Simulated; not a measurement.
**Cr3GaN: one candidate structure**

Aim: relax Cr3GaN from this start, structure listed in a database for this formula (Pm-3m, No. 221), and see where it ends.

Method: DFT PBE, scalar-relativistic, plane waves, PAW.

**1. The system as given**

The structure is cubic, space group Pm-3m (No. 221). The conventional cell has a = 3.829 Å, b = 3.829 Å, c = 3.829 Å, α = 90.00°, β = 90.00°, γ = 90.00°. Cr (site symmetry 4/mmm) has 2 N at 1.91 Å in its first shell of neighbours. Ga (site symmetry m-3m) has 12 Cr at 2.71 Å in its first shell of neighbours. N (site symmetry m-3m) has 6 Cr at 1.91 Å in its first shell of neighbours.

Coordinates:

```
CELL_PARAMETERS angstrom
3.82920 0.00000 0.00000
0.00000 3.82920 0.00000
0.00000 0.00000 3.82920
ATOMIC_POSITIONS crystal
Cr 0.50000 0.00000 0.50000
Cr 0.00000 0.50000 0.50000
Cr 0.50000 0.50000 0.00000
Ga 0.00000 0.00000 0.00000
N 0.50000 0.50000 0.50000
```

**2. A first look at the start**

The input, input.yaml:

```yaml
crystal:
  lattice:
    - [3.829202, 0.0, 0.0]
    - [0.0, 3.829202, 0.0]
    - [0.0, 0.0, 3.829202]
  atoms:
    - { symbol: Cr, position: [0.5, 0.0, 0.5], spin: 3.0 }
    - { symbol: Cr, position: [0.0, 0.5, 0.5], spin: 3.0 }
    - { symbol: Cr, position: [0.5, 0.5, 0.0], spin: 3.0 }
    - { symbol: Ga, position: [0.0, 0.0, 0.0] }
    - { symbol: "N", position: [0.5, 0.5, 0.5] }
basis:
  ecutwfc: 420
kpoints:
  mp_grid: { grid: [6, 6, 6] }
hamiltonian:
  xc: pbe
scf:
  occupations: { method: gaussian, width: 0.1 }
  lower_state_search: "off"
output:
  forces: true
  stress: true
  eigenvalues: true
  populations: true
magnetization:
  spin_polarized: true
```

Command:

```sh
$ dft run input.yaml --threads 1 --pin off --max-ram 2560MiB --backend cpu --events-out ev --progress --plain --runs-dir out
```

What it wrote, cut to the lines that bear on the results:

```text
[...]
SCF converged after 40 iterations
Magnetization: 0.6230 μB (30.3115 up, 29.6885 down)
Absolute magnetization: 0.6620 μB (∫|ρ↑−ρ↓|, with the PAW one-centre terms)
Spin contamination: 0.0021 ħ² per cell (⟨S²⟩ above its minimum at these occupations)
Per-site moments (μB) at R_I (Å): [(0.16704928759185803, 0.7897729125), (0.16704928759185783, 0.7897729125), (0.16704928759185828, 0.7897729125), (-0.0030257704135454888, 1.1169075640523995), (-0.011565360283354902, 0.7897729125)]
Free energy (F): -14301.508434 eV
[...]
E sigma→0 (E₀):  -14301.494726 eV
Entropy (-TS):   -0.027415 eV (-5.483 meV/atom)
Fermi energy:    16.872330 eV
[...]
--- Forces (eV/Å), atoms counted from 1 ---
  atom   1  Cr    -0.00000000    -0.00000000    -0.00000000
  atom   2  Cr     0.00000000     0.00000000     0.00000000
  atom   3  Cr     0.00000000     0.00000000    -0.00000000
  atom   4  Ga    -0.00000000     0.00000000     0.00000000
  atom   5  N      0.00000000     0.00000000     0.00000000
[...]
--- Stress (GPa, compression-positive) ---
       -1.536391       0.000000      -0.000000
        0.000000      -1.536391       0.000000
        0.000000       0.000000      -1.536391
  P = ⅓ Tr σ = -1.5364 GPa (-15.364 kbar)
--- Band table (eV; the first three rows and the last of 40) ---
[...]
--- Löwdin populations: 5 sites ---
  site symbol       q [e]    m [muB]
     0     Cr     13.5540     0.2183
     1     Cr     13.5540     0.2183
     2     Cr     13.5540     0.2183
     3     Ga     13.5474    -0.0133
     4      N      5.5900    -0.0188
  spilling = 0.003345 (of n_electrons = 60.000000)
```

It took 24 s on 1 thread of Arm Neoverse V1, shared host; peak memory 0.38 GiB.

Site by site:

```
atom  moment in the atom's sphere (μB)  Löwdin electrons
 Cr1                              0.17             13.55
 Cr2                              0.17             13.55
 Cr3                              0.17             13.55
 Ga4                              0.00             13.55
  N5                             -0.01              5.59
```

The Löwdin counts miss 0.20 of the 60 electrons, which the atomic orbitals do not span, so they are no charges.

Read-out: pressure -1.5 GPa, largest force 0.00 eV/Å, gap on this mesh none (metal). By this gap the next run takes a mesh of 10×10×10.

**3. Relaxing cell and atoms**

The input, input.yaml:

```yaml
crystal:
  lattice:
    - [3.829202, 0.0, 0.0]
    - [0.0, 3.829202, 0.0]
    - [0.0, 0.0, 3.829202]
  atoms:
    - { symbol: Cr, position: [0.5, 0.0, 0.5], spin: 0.18 }
    - { symbol: Cr, position: [0.0, 0.5, 0.5], spin: 0.18 }
    - { symbol: Cr, position: [0.5, 0.5, 0.0], spin: 0.18 }
    - { symbol: Ga, position: [0.0, 0.0, 0.0] }
    - { symbol: "N", position: [0.5, 0.5, 0.5] }
basis:
  ecutwfc: 420
kpoints:
  mp_grid: { grid: [10, 10, 10] }
hamiltonian:
  xc: pbe
scf:
  occupations: { method: gaussian, width: 0.1 }
output:
  forces: true
  stress: true
  eigenvalues: true
  populations: true
magnetization:
  spin_polarized: true
relax:
  adjacent_minimum: "off"
  f_tol: 0.01
  max_steps: 80
  cell: { stress_tol: 0.05 }
```

Command:

```sh
$ dft run input.yaml --threads 1 --pin off --max-ram 2560MiB --backend cpu --events-out ev --progress --plain --runs-dir out
```

What it wrote, cut to the lines that bear on the results:

```text
Warning: RAYON_NUM_THREADS=1 ignored (pool sized by the plan → 1); use --threads N
[...]
Pseudopotentials: kind: paw
Pseudopotential: Cr, paw, valence charge 14, recommended cutoff 420 eV (normal), Cr.paw
Pseudopotential: Ga, paw, valence charge 13, recommended cutoff 420 eV (normal), Ga.paw
Pseudopotential: N, paw, valence charge 5, recommended cutoff 420 eV (normal), N.paw
Functional definition: PBE
[...]
Crystal: 5 atoms, lattice volume = 56.147 Å³
Basis set: ecut = 420 eV, 1045 PW (Γ), exchange–correlation on 54×54×54 points (8 copies of the dense FFT grid, shifted against one another)
Bands: 37, of which v1, the nominal top of the filled ones, is band 30 counted from 1 (29 counted from 0)
Symmetry: 48 space group operations
Space group: Pm-3m (ITA 221), of the structure as read, at distance tolerance 3.8e-5 Å
Magnetic group: BNS 221.92 (UNI 1594), of the structure as read, at distance tolerance 3.8e-5 Å
k-points: 56 of 1000
[...]
Starting moments: Σ|m| = 0.54 μB on 3 of 5 sites
[...]
WARN: the starting moments were not kept: the SCF closed with an absolute magnetisation of 6.1e-6 μB, where they sum to 0.54 μB in size (3 sites). That is at most 0.1 of that sum. Measured as dr2_m measures the in/out step, that magnetisation stands 1.1e-11 eV from none, at or under the [...]
       -0.000000       0.000000      -0.009328
  P = ⅓ Tr σ = -0.0093 GPa (-0.093 kbar)
--- Band table (eV; the first three rows and the last of 112) ---
[...]
--- Relaxed structure (3 steps of the walk, 3 accepted, 1 SCFs on fresh bases) ---
  F+E_penalty+E_count = -14301.52001708 eV   max|allowed force component| = 1.362e-29 eV/Å   (the final SCF, on the basis selected at the relaxed cell)
  cell:  # Å, volume = 55.7430 Å³
    - [3.8200007667655145, -8.827178911774831e-35, -2.4074124304840445e-35]
    - [-7.222237291452134e-35, 3.8200007667655145, 0.0]
    - [-4.814824860968089e-35, 0.0, 3.8200007667655145]
  atoms:
    - { symbol: Cr, position: [0.5, -1.299309627186592e-35, 0.5] }
    - { symbol: Cr, position: [5.448717791400706e-35, 0.5, 0.5] }
    - { symbol: Cr, position: [0.5, 0.5, 1.2573964133912434e-36] }
    - { symbol: Ga, position: [-9.220907031568791e-35, 4.149408164208243e-35, 7.54437848037033e-36] }
    - { symbol: N, position: [0.5, 0.5, 0.5] }
--- Löwdin populations: 5 sites ---
  site symbol       q [e]    m [muB]
     0     Cr     13.5556    -0.0000
     1     Cr     13.5556    -0.0000
     2     Cr     13.5556    -0.0000
     3     Ga     13.5473     0.0000
     4      N      5.5858     0.0000
  spilling = 0.003337 (of n_electrons = 60.000000)
```

Run time: 86 s. Hardware: 1 thread of Arm Neoverse V1, shared host; peak memory 0.48 GiB.

The steps of the relaxation:

```csv
step,E - E(step 1) (eV/cell),largest force component (eV/Å),pressure (GPa),volume (Å³)
1,0.0000,0.0000,-1.69,56.15
2,-0.0024,0.0000,-0.49,55.86
3,-0.0027,0.0000,0.01,55.74
4,-0.0022,0.0000,-0.01,55.74
```

Step 1 is the start. Step 4 repeats the geometry before it on a plane-wave basis chosen anew for that cell, so its energy need not be comparable with the rows above.

|  | before | after | change |
| --- | --- | --- | --- |
| a (Å) | 3.829 | 3.820 | -0.2 % |
| b (Å) | 3.829 | 3.820 | -0.2 % |
| c (Å) | 3.829 | 3.820 | -0.2 % |
| volume (Å³/atom) | 11.23 | 11.15 | -0.7 % |
| shortest distance (Å) | 1.915 | 1.910 | -0.2 % |
| space group (0.01 Å) | Pm-3m | Pm-3m | same |

Forces and stress were held to the start's 48 operations: a distortion of lower symmetry was not tested.

By site:

| atom | Löwdin electrons |
| --- | --- |
| Cr1 | 13.56 |
| Cr2 | 13.56 |
| Cr3 | 13.56 |
| Ga4 | 13.55 |
| N5 | 5.59 |

The Löwdin counts miss 0.20 of the 60 electrons, which the atomic orbitals do not span, so they are no charges.

**4. Changed: basis.precision f64, pseudopotentials.kind nc, pseudopotentials.accuracy standard, dispersion d3bjatm, eigensolver.kind davidson**

Edit input.yaml of step 3 so:

```diff
@@ -13,2 +13,3 @@
   ecutwfc: 420
+  precision: f64
 kpoints:
@@ -17,9 +18,11 @@
   xc: pbe
+  pseudopotentials: { kind: nc, accuracy: standard }
+  dispersion: d3bjatm
 scf:
   occupations: { method: gaussian, width: 0.1 }
+  eigensolver: { kind: davidson }
 output:
   forces: true
+  eigenvalues: true
   stress: true
-  eigenvalues: true
-  populations: true
 magnetization:
```

Command:

```sh
$ dft run input.yaml --threads 1 --pin off --max-ram 2560MiB --backend cpu --events-out ev --progress --plain --runs-dir out
```

What it wrote, cut to the lines that bear on the results:

```text
Warning: basis.ecutwfc = 420 eV is below the records' recommended 1278.935154 eV, and the density's cutoff is lower with it unless basis.ecutrho_ratio is high enough to keep the records' density cutoff: compare with a run at a higher cutoff
Warning: RAYON_NUM_THREADS=1 ignored (pool sized by the plan → 1); use --threads N
[...]
Pseudopotentials: kind: nc
Pseudopotential: Cr, nc, valence charge 14, recommended cutoff 1278.935154 eV (normal), Cr.nc.paw (PseudoDojo's, or run here from an input of PseudoDojo's; its table is named by hamiltonian.pseudopotentials.accuracy)
Pseudopotential: Ga, nc, valence charge 13, recommended cutoff 1088.45545 eV (normal), Ga.nc.paw (PseudoDojo's, or run here from an input of PseudoDojo's; its table is named by hamiltonian.pseudopotentials.accuracy)
Pseudopotential: N, nc, valence charge 5, recommended cutoff 1142.878222 eV (normal), N.nc.paw (PseudoDojo's, or run here from an input of PseudoDojo's; its table is named by hamiltonian.pseudopotentials.accuracy)
[... 1 set-up line as earlier in the session ...]
[...]
Crystal: 5 atoms, lattice volume = 56.147 Å³
[...]
WARN: the starting moments were not kept: the SCF closed with an absolute magnetisation of 1.3e-6 μB, where they sum to 0.54 μB in size (3 sites). That is at most 0.1 of that sum. Measured as dr2_m measures the in/out step, that magnetisation stands 3.9e-13 eV from none, at or under the [...]
  atom   4  Ga    -0.00000000     0.00000000     0.00000000
  atom   5  N      0.00000000    -0.00000000     0.00000000
[...]
--- Stress (GPa, compression-positive) ---
       -0.011093      -0.000000      -0.000000
       -0.000000      -0.011093      -0.000000
       -0.000000      -0.000000      -0.011093
  P = ⅓ Tr σ = -0.0111 GPa (-0.111 kbar)
--- Band table (eV; the first three rows and the last of 112) ---
[...]
--- Relaxed structure (16 steps of the walk, 14 accepted, 8 SCFs on fresh bases) ---
  F+E_penalty+E_count = -9425.08145240 eV   max|allowed force component| = 3.240e-28 eV/Å   (the final SCF, on the basis selected at the relaxed cell)
  cell:  # Å, volume = 55.3370 Å³
    - [3.810703511957818, -3.286268430887626e-32, -3.286769975143977e-32]
    - [-3.286268430887626e-32, 3.810703511957818, 3.389636702121535e-32]
    - [-3.286769975143977e-32, 3.389636702121535e-32, 3.810703511957818]
  atoms:
    - { symbol: Cr, position: [0.5000000000000001, -1.4710896964347445e-46, 0.5000000000000001] }
    - { symbol: Cr, position: [2.2100556834810347e-46, 0.5000000000000001, 0.5000000000000001] }
    - { symbol: Cr, position: [0.5000000000000001, 0.5000000000000001, 3.2351144050955936e-47] }
    - { symbol: Ga, position: [-6.02650938254539e-47, -5.146179192053003e-47, 5.185490283103407e-47] }
    - { symbol: N, position: [0.5000000000000001, 0.5000000000000001, 0.5000000000000001] }
```

Run time: 6.5 min. Hardware: 1 thread of Arm Neoverse V1, shared host; peak memory 0.38 GiB.

| run | ending | energy change | pressure (GPa) | gap (eV) | force (eV/Å) | cycles | time |
| --- | --- | --- | --- | --- | --- | --- | --- |
| step 3 | converged | - | 0.0 | 0.00 | 0.00 | - | 86 s |
| variant | converged | not comparable | 0.0 | 0.00 | 0.00 | - | 6.5 min |

After a change of potentials the difference of the totals has no physical meaning; the final volume goes from 55.74 to 55.34 Å³. The dispersion term changed too. The cutoff is far under what these potentials recommend, so these values carry a basis error that can be large. Cost: 6.5 min against 86 s.

**5. Results**

Formation energies count from the elements, computed with the same settings in runs not shown here.

```
                          quantity                                                                      value
                              cell  a = 3.820 Å, b = 3.820 Å, c = 3.820 Å, α = 90.00°, β = 90.00°, γ = 90.00°
                       space group                                                            Pm-3m (No. 221)
                            volume                                                              11.15 Å³/atom
                   gap on the mesh                                                               none (metal)
formation energy from the elements                                                             -0.245 eV/atom
```

**Reading.** The space group stayed Pm-3m, and from the first guess the volume went from 11.23 to 11.15 Å³/atom. With -0.24 eV/atom it lies under the elements, which doesn't yet make it stable against other compounds of them.
